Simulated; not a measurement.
**C₂H₄AlFSi: a spread of methods and bases**

Aim: run C₂H₄AlFSi under a spread of inputs, and see what each costs and gives.

The runs use an electronic-structure code, Gaussian basis; the settings change from run to run.

## (1) The molecule

The structure was relaxed beforehand with PBE0-D4 in a triple-zeta def2 set.

SMILES `[F][Al]1[CH]=[C]1[SiH3]`, 9 atoms, charge 0, spin multiplicity 1.

Atoms are counted from 1 here; the program's logs count them from 0.

Bond lengths: F1–Al2 1.637 Å, Al2–C3 1.831 Å, Al2–C4 1.851 Å, C3–C4 1.386 Å, C3–H6 1.090 Å, C4–Si5 1.854 Å, Si5–H7 1.488 Å, Si5–H8 1.488 Å, Si5–H9 1.491 Å. Angles: F1–Al2–C3 158.1°, F1–Al2–C4 157.7°, C3–Al2–C4 44.2°, Al2–C3–C4 68.7°, Al2–C3–H6 165.7°, C4–C3–H6 125.7°, Al2–C4–C3 67.1°, Al2–C4–Si5 163.2°, C3–C4–Si5 129.7°, C4–Si5–H7 109.8°, C4–Si5–H8 109.8°, C4–Si5–H9 111.0°, H7–Si5–H8 108.1°, H7–Si5–H9 109.0°, H8–Si5–H9 109.0°.

## (2) B97/cc-pVDZ

Set apart from the defaults: unrestricted orbitals, density fitting with def2-universal-jkfit.

The input, in.yaml:

```yaml
crystal:
  periodic: [false, false, false]
  atoms:
    - {symbol: F, position_ang: [2.604118, -2.616414, -0.653358]}
    - {symbol: Al, position_ang: [1.746034, -1.261350, -0.325559]}
    - {symbol: C, position_ang: [1.436089, 0.496039, 0.083601]}
    - {symbol: C, position_ang: [0.249840, -0.206695, -0.052862]}
    - {symbol: Si, position_ang: [-1.500487, 0.381677, 0.117855]}
    - {symbol: H, position_ang: [1.522849, 1.555798, 0.324710]}
    - {symbol: H, position_ang: [-2.189752, -0.388278, 1.187921]}
    - {symbol: H, position_ang: [-2.233628, 0.160530, -1.157536]}
    - {symbol: H, position_ang: [-1.546662, 1.832494, 0.458128]}
basis:
  gaussian: {orbitals: cc-pVDZ, fitting: {mean_field: def2-universal-jkfit}}
magnetization: {spin_polarized: true, initial_magnetization: 0}
hamiltonian: {xc: {name: B97}}
```

Run with:

```bash
$ dft run in.yaml --threads 2 --pin off --events-out ev --progress --plain --max-ram 4352MiB
```

The log of the run:

```text
Functional definition: B97
  name "B97"
  cite "Becke, J. Chem. Phys. 107, 8554 (1997) doi:10.1063/1.475007"
  parameter cx = 0.1943
  parameter cx0 = 0.8094
  parameter cx1 = 0.5073
  parameter cx2 = 0.7481
  parameter css0 = 0.1737
  parameter css1 = 2.3487
  parameter css2 = -2.4868
  parameter cos0 = 0.9454
  parameter cos1 = 0.7471
  parameter cos2 = -4.5961
  exchange = spin_sum(e_x_unif_s*poly(b97_u_x, cx0, cx1, cx2)) + cx*exact_x
  correlation = spin_sum(e_c_pw_same_spin*poly(b97_u_same, css0, css1, css2))
      + integral(e_c_pw_opposite_spin*poly(b97_u_opposite, cos0, cos1, cos2))
555 factors; integrals over basis functions are off by at most 3.4e-1 eV
mean field evaluation 1: about -19317.8100 eV, gradient 4.2e1 eV
mean field evaluation 2: about -19300.0196 eV, gradient 6.9e1 eV
mean field evaluation 4: about -19326.3402 eV, gradient 5.9e0 eV
mean field evaluation 8: about -19326.4693 eV, gradient 1.8e-1 eV
mean field -19326.46945027 eV, -710.2346523460 hartree, gradient 2.1e-5 eV, S^2 0.000000; 0 other end points of the search recorded, 0 dependent functions left out
reference -19326.46948009 eV, -710.2346534418 hartree; 26, 26 occupied and 72, 72 virtual orbitals, 555 factors
Total energy: -19326.46948009 eV, -710.2346534418 hartree
```

Run time: 7 s. Hardware: 2 threads of Arm Neoverse V1, shared host; peak memory 0.31 GiB.

⟨S²⟩ 0.000.

## (3) CAM-B3LYP/aug-pcseg-2

This run has atoms shaken by 0.03 Å, finite nuclei.

The input, in.yaml:

```yaml
crystal:
  periodic: [false, false, false]
  atoms:
    - {symbol: F, position_ang: [2.603381, -2.633571, -0.669091]}
    - {symbol: Al, position_ang: [1.767144, -1.258814, -0.348298]}
    - {symbol: C, position_ang: [1.447785, 0.483915, 0.062714]}
    - {symbol: C, position_ang: [0.220187, -0.199096, -0.055214]}
    - {symbol: Si, position_ang: [-1.486674, 0.325841, 0.077361]}
    - {symbol: H, position_ang: [1.592749, 1.514486, 0.327462]}
    - {symbol: H, position_ang: [-2.220554, -0.364401, 1.155215]}
    - {symbol: H, position_ang: [-2.272062, 0.222440, -1.149454]}
    - {symbol: H, position_ang: [-1.569336, 1.870878, 0.439634]}
basis:
  gaussian: {orbitals: aug-pcseg-2, nuclear_model: gaussian}
hamiltonian: {xc: {name: CAM-B3LYP}}
output: {forces: true}
```

Same command.

The log of the run, shortened:

```text
Functional definition: CAM-B3LYP
  name "CAM-B3LYP"
  cite "Yanai, Tew & Handy, Chem. Phys. Lett. 393, 51 (2004) doi:10.1016/j.cplett.2004.06.011"
  cite "Iikura, Tsuneda, Yanai & Hirao, J. Chem. Phys. 115, 3540 (2001) doi:10.1063/1.1383587"
  cite "Becke, Phys. Rev. A 38, 3098 (1988) doi:10.1103/PhysRevA.38.3098"
  cite "Lee, Yang & Parr, Phys. Rev. B 37, 785 (1988) doi:10.1103/PhysRevB.37.785"
  cite "Vosko, Wilk & Nusair, Can. J. Phys. 58, 1200 (1980) doi:10.1139/p80-159"
[...]
  # Exact exchange under (alpha + beta erf(omega r))/r, Becke's under what is left of 1/r.
[...]
1515 factors; their error is unknown
671 factors; integrals over basis functions are off by at most 3.3e-5 eV
[...]
mean field -19331.39461369 eV, -710.4156487632 hartree, gradient 2.5e-5 eV, S^2 0.000000; 0 other end points of the search recorded, 0 dependent functions left out
[...]
Total energy: -19331.39478916 eV, -710.4156552114 hartree
Atom 0 at     2.603381    -2.633571    -0.669091 Å, force    -0.080584     0.193814     0.029556 eV/Å
Atom 1 at     1.767144    -1.258814    -0.348298 Å, force    -0.717825     0.067004     0.062781 eV/Å
Atom 2 at     1.447785     0.483915     0.062714 Å, force    -1.023040    -0.765728     0.006985 eV/Å
Atom 3 at     0.220187    -0.199096    -0.055214 Å, force     2.913822    -0.504629    -0.384526 eV/Å
Atom 4 at    -1.486674     0.325841     0.077361 Å, force    -1.219230     2.438886     0.916667 eV/Å
Atom 5 at     1.592749     1.514486     0.327462 Å, force    -0.118616     0.433627     0.027529 eV/Å
Atom 6 at    -2.220554    -0.364401     1.155215 Å, force     0.077344    -0.213566     0.009660 eV/Å
Atom 7 at    -2.272062     0.222440    -1.149454 Å, force     0.007282    -0.294969    -0.391529 eV/Å
Atom 8 at    -1.569336     1.870878     0.439634 Å, force     0.160846    -1.354439    -0.277123 eV/Å
Dipole moment:     0.186669    -0.041947    -0.029616 e Å
```

Run time: 24 s. Hardware: 2 threads of Arm Neoverse V1, shared host; peak memory 1.6 GiB.

Largest force 2.982 eV/Å, dipole 0.93 D.

## (4) r2SCAN0/cc-pVTZ

This run has atoms shaken by 0.15 Å, D3(BJ) dispersion.

The input, in.yaml:

```yaml
crystal:
  periodic: [false, false, false]
  atoms:
    - {symbol: F, position_ang: [2.575379, -2.640269, -0.705714]}
    - {symbol: Al, position_ang: [1.751990, -1.477747, -0.213897]}
    - {symbol: C, position_ang: [1.535526, 0.522538, 0.144152]}
    - {symbol: C, position_ang: [0.241029, -0.520433, -0.135399]}
    - {symbol: Si, position_ang: [-1.707271, 0.536546, 0.357002]}
    - {symbol: H, position_ang: [1.582183, 1.464757, 0.412836]}
    - {symbol: H, position_ang: [-2.030227, -0.467996, 0.912706]}
    - {symbol: H, position_ang: [-1.884028, 0.012360, -1.275596]}
    - {symbol: H, position_ang: [-1.816451, 1.730905, 0.326622]}
basis:
  gaussian: {orbitals: cc-pVTZ}
hamiltonian: {xc: {name: r2SCAN0}, dispersion: d3bj}
```

Launched as before.

The log of the run, shortened:

```text
Warning: the engine holds no damping parameters fitted to this dispersion correction and functional, so the run takes those fitted to r2scan0 beside the three-body term, which d3bj leaves out (hamiltonian.dispersion, under Limitations)
Functional definition: r2SCAN0
  name "r2SCAN0"
  cite "Bursch, Neugebauer, Ehlert & Grimme, J. Chem. Phys. 156, 134105 (2022) doi:10.1063/5.0086040"
  cite "Furness, Kaplan, Ning, Perdew & Sun, J. Phys. Chem. Lett. 11, 8208 (2020) doi:10.1021/acs.jpclett.0c02405"
  cite "Furness, Kaplan, Ning, Perdew & Sun, J. Phys. Chem. Lett. 11, 9248 (2020) doi:10.1021/acs.jpclett.0c03077"
  parent r2scan
[...]
1301 factors; their error is unknown
[...]
mean field -19320.64015546 eV, -710.0204297127 hartree, gradient 2.1e-5 eV, S^2 0.000000; 0 other end points of the search recorded, 0 dependent functions left out
reference -19320.64016812 eV, -710.0204301783 hartree; 26, 26 occupied and 188, 188 virtual orbitals, 1301 factors
Total energy: -19320.70895780 eV, -710.0229581524 hartree
```

Wall time 9.5 s (2 threads of Arm Neoverse V1, shared host); peak memory 0.41 GiB.

## (5) LC-wPBE/6-31G

Set apart from the defaults: atoms shaken by 0.03 Å, the search for lower states set to off.

The input, in.yaml:

```yaml
crystal:
  periodic: [false, false, false]
  atoms:
    - {symbol: F, position_ang: [2.616147, -2.590786, -0.629547]}
    - {symbol: Al, position_ang: [1.722411, -1.229454, -0.338025]}
    - {symbol: C, position_ang: [1.464536, 0.489982, 0.075042]}
    - {symbol: C, position_ang: [0.239879, -0.275681, -0.084374]}
    - {symbol: Si, position_ang: [-1.481754, 0.359638, 0.114968]}
    - {symbol: H, position_ang: [1.535290, 1.561234, 0.338921]}
    - {symbol: H, position_ang: [-2.196655, -0.435598, 1.182170]}
    - {symbol: H, position_ang: [-2.261078, 0.134923, -1.149219]}
    - {symbol: H, position_ang: [-1.525536, 1.840571, 0.430024]}
basis:
  gaussian: {orbitals: 6-31G}
hamiltonian: {xc: {name: LC-wPBE}}
scf: {lower_state_search: off}
output: {forces: true}
```

Launched as before.

The log of the run, shortened:

```text
Functional definition: LC-wPBE
  name "LC-wPBE"
  cite "Vydrov & Scuseria, J. Chem. Phys. 125, 234109 (2006) doi:10.1063/1.2409292"
  cite "Heyd & Scuseria, J. Chem. Phys. 120, 7274 (2004) doi:10.1063/1.1668634"
  cite "Ernzerhof & Perdew, J. Chem. Phys. 109, 3313 (1998) doi:10.1063/1.476928"
  cite "Perdew, Burke & Ernzerhof, Phys. Rev. Lett. 77, 3865 (1996) doi:10.1103/PhysRevLett.77.3865"
  parent pbe
[...]
738 factors; integrals over basis functions are off by at most 2.4e-4 eV
350 factors; integrals over basis functions are off by at most 1.2e-5 eV
[...]
mean field -19317.83800208 eV, -709.9174524756 hartree, gradient 1.5e-6 eV, S^2 0.000000; 0 other end points of the search recorded, 0 dependent functions left out
[...]
reference -19317.83800209 eV, -709.9174524759 hartree; 26, 26 occupied and 35, 35 virtual orbitals, 738 factors
[...]
Atom 0 at     2.616147    -2.590786    -0.629547 Å, force     0.646014    -1.016291    -0.238515 eV/Å
Atom 1 at     1.722411    -1.229454    -0.338025 Å, force     1.236330    -1.525958    -0.395008 eV/Å
Atom 2 at     1.464536     0.489982     0.075042 Å, force    -2.180474     0.763669     0.243734 eV/Å
Atom 3 at     0.239879    -0.275681    -0.084374 Å, force     0.936321     2.573937     0.602018 eV/Å
Atom 4 at    -1.481754     0.359638     0.114968 Å, force    -0.860075    -0.038178     0.015490 eV/Å
Atom 5 at     1.535290     1.561234     0.338921 Å, force    -0.036137    -0.733447    -0.200635 eV/Å
Atom 6 at    -2.196655    -0.435598     1.182170 Å, force     0.118275     0.220523    -0.064295 eV/Å
Atom 7 at    -2.261078     0.134923    -1.149219 Å, force     0.050988     0.047185     0.012869 eV/Å
Atom 8 at    -1.525536     1.840571     0.430024 Å, force     0.088758    -0.291440     0.024341 eV/Å
Dipole moment:    -0.025770     0.211299     0.035732 e Å
Checks for a lower state left out: stability, starts, cluster_reference, orbital_swaps, neighbouring_geometries, increment
```

Run time: 1.6 s. Hardware: 2 threads of Arm Neoverse V1, shared host.

Largest force 2.804 eV/Å, dipole 1.04 D.

## (6) SVWN5/pcseg-2

This run has relativity set to scalar.

The input, in.yaml:

```yaml
crystal:
  periodic: [false, false, false]
  atoms:
    - {symbol: F, position_ang: [2.604118, -2.616414, -0.653358]}
    - {symbol: Al, position_ang: [1.746034, -1.261350, -0.325559]}
    - {symbol: C, position_ang: [1.436089, 0.496039, 0.083601]}
    - {symbol: C, position_ang: [0.249840, -0.206695, -0.052862]}
    - {symbol: Si, position_ang: [-1.500487, 0.381677, 0.117855]}
    - {symbol: H, position_ang: [1.522849, 1.555798, 0.324710]}
    - {symbol: H, position_ang: [-2.189752, -0.388278, 1.187921]}
    - {symbol: H, position_ang: [-2.233628, 0.160530, -1.157536]}
    - {symbol: H, position_ang: [-1.546662, 1.832494, 0.458128]}
basis:
  gaussian: {orbitals: pcseg-2}
hamiltonian: {xc: {name: SVWN5}, pseudopotentials: {relativity: scalar}}
output: {forces: true}
```

Same command.

The log of the run, shortened:

```text
Functional definition: SVWN5
  name "SVWN5"
  cite "Dirac, Proc. Camb. Phil. Soc. 26, 376 (1930) doi:10.1017/S0305004100016108"
  cite "Slater, Phys. Rev. 81, 385 (1951) doi:10.1103/PhysRev.81.385"
  cite "Vosko, Wilk & Nusair, Can. J. Phys. 58, 1200 (1980) doi:10.1139/p80-159"
[...]
1201 factors; their error is unknown
[...]
mean field -19264.99522048 eV, -707.9755160697 hartree, gradient 3.5e-5 eV, S^2 0.000000; 0 other end points of the search recorded, 0 dependent functions left out
[...]
reference -19264.99527805 eV, -707.9755181854 hartree; 26, 26 occupied and 188, 188 virtual orbitals, 1201 factors
Total energy: -19264.99527805 eV, -707.9755181854 hartree
Relativity: scalar
Atom 0 at     2.604118    -2.616414    -0.653358 Å, force    -0.065065     0.106023     0.025357 eV/Å
Atom 1 at     1.746034    -1.261350    -0.325559 Å, force     0.021888    -0.026334    -0.006162 eV/Å
Atom 2 at     1.436089     0.496039     0.083601 Å, force    -0.075927    -0.401888    -0.090449 eV/Å
Atom 3 at     0.249840    -0.206695    -0.052862 Å, force    -0.135073     0.063897     0.016704 eV/Å
Atom 4 at    -1.500487     0.381677     0.117855 Å, force     0.310277    -0.107676    -0.030409 eV/Å
Atom 5 at     1.522849     1.555798     0.324710 Å, force     0.036950     0.330857     0.075418 eV/Å
Atom 6 at    -2.189752    -0.388278     1.187921 Å, force    -0.050981    -0.069028     0.082003 eV/Å
Atom 7 at    -2.233628     0.160530    -1.157536 Å, force    -0.054426    -0.026321    -0.102334 eV/Å
Atom 8 at    -1.546662     1.832494     0.458128 Å, force     0.012357     0.130470     0.029871 eV/Å
Dipole moment:     0.032772     0.079370     0.017280 e Å
```

Wall time 2.9 s (2 threads of Arm Neoverse V1, shared host); peak memory 0.25 GiB.

Largest force 0.419 eV/Å, dipole 0.42 D.

[end of part 1 of 2]
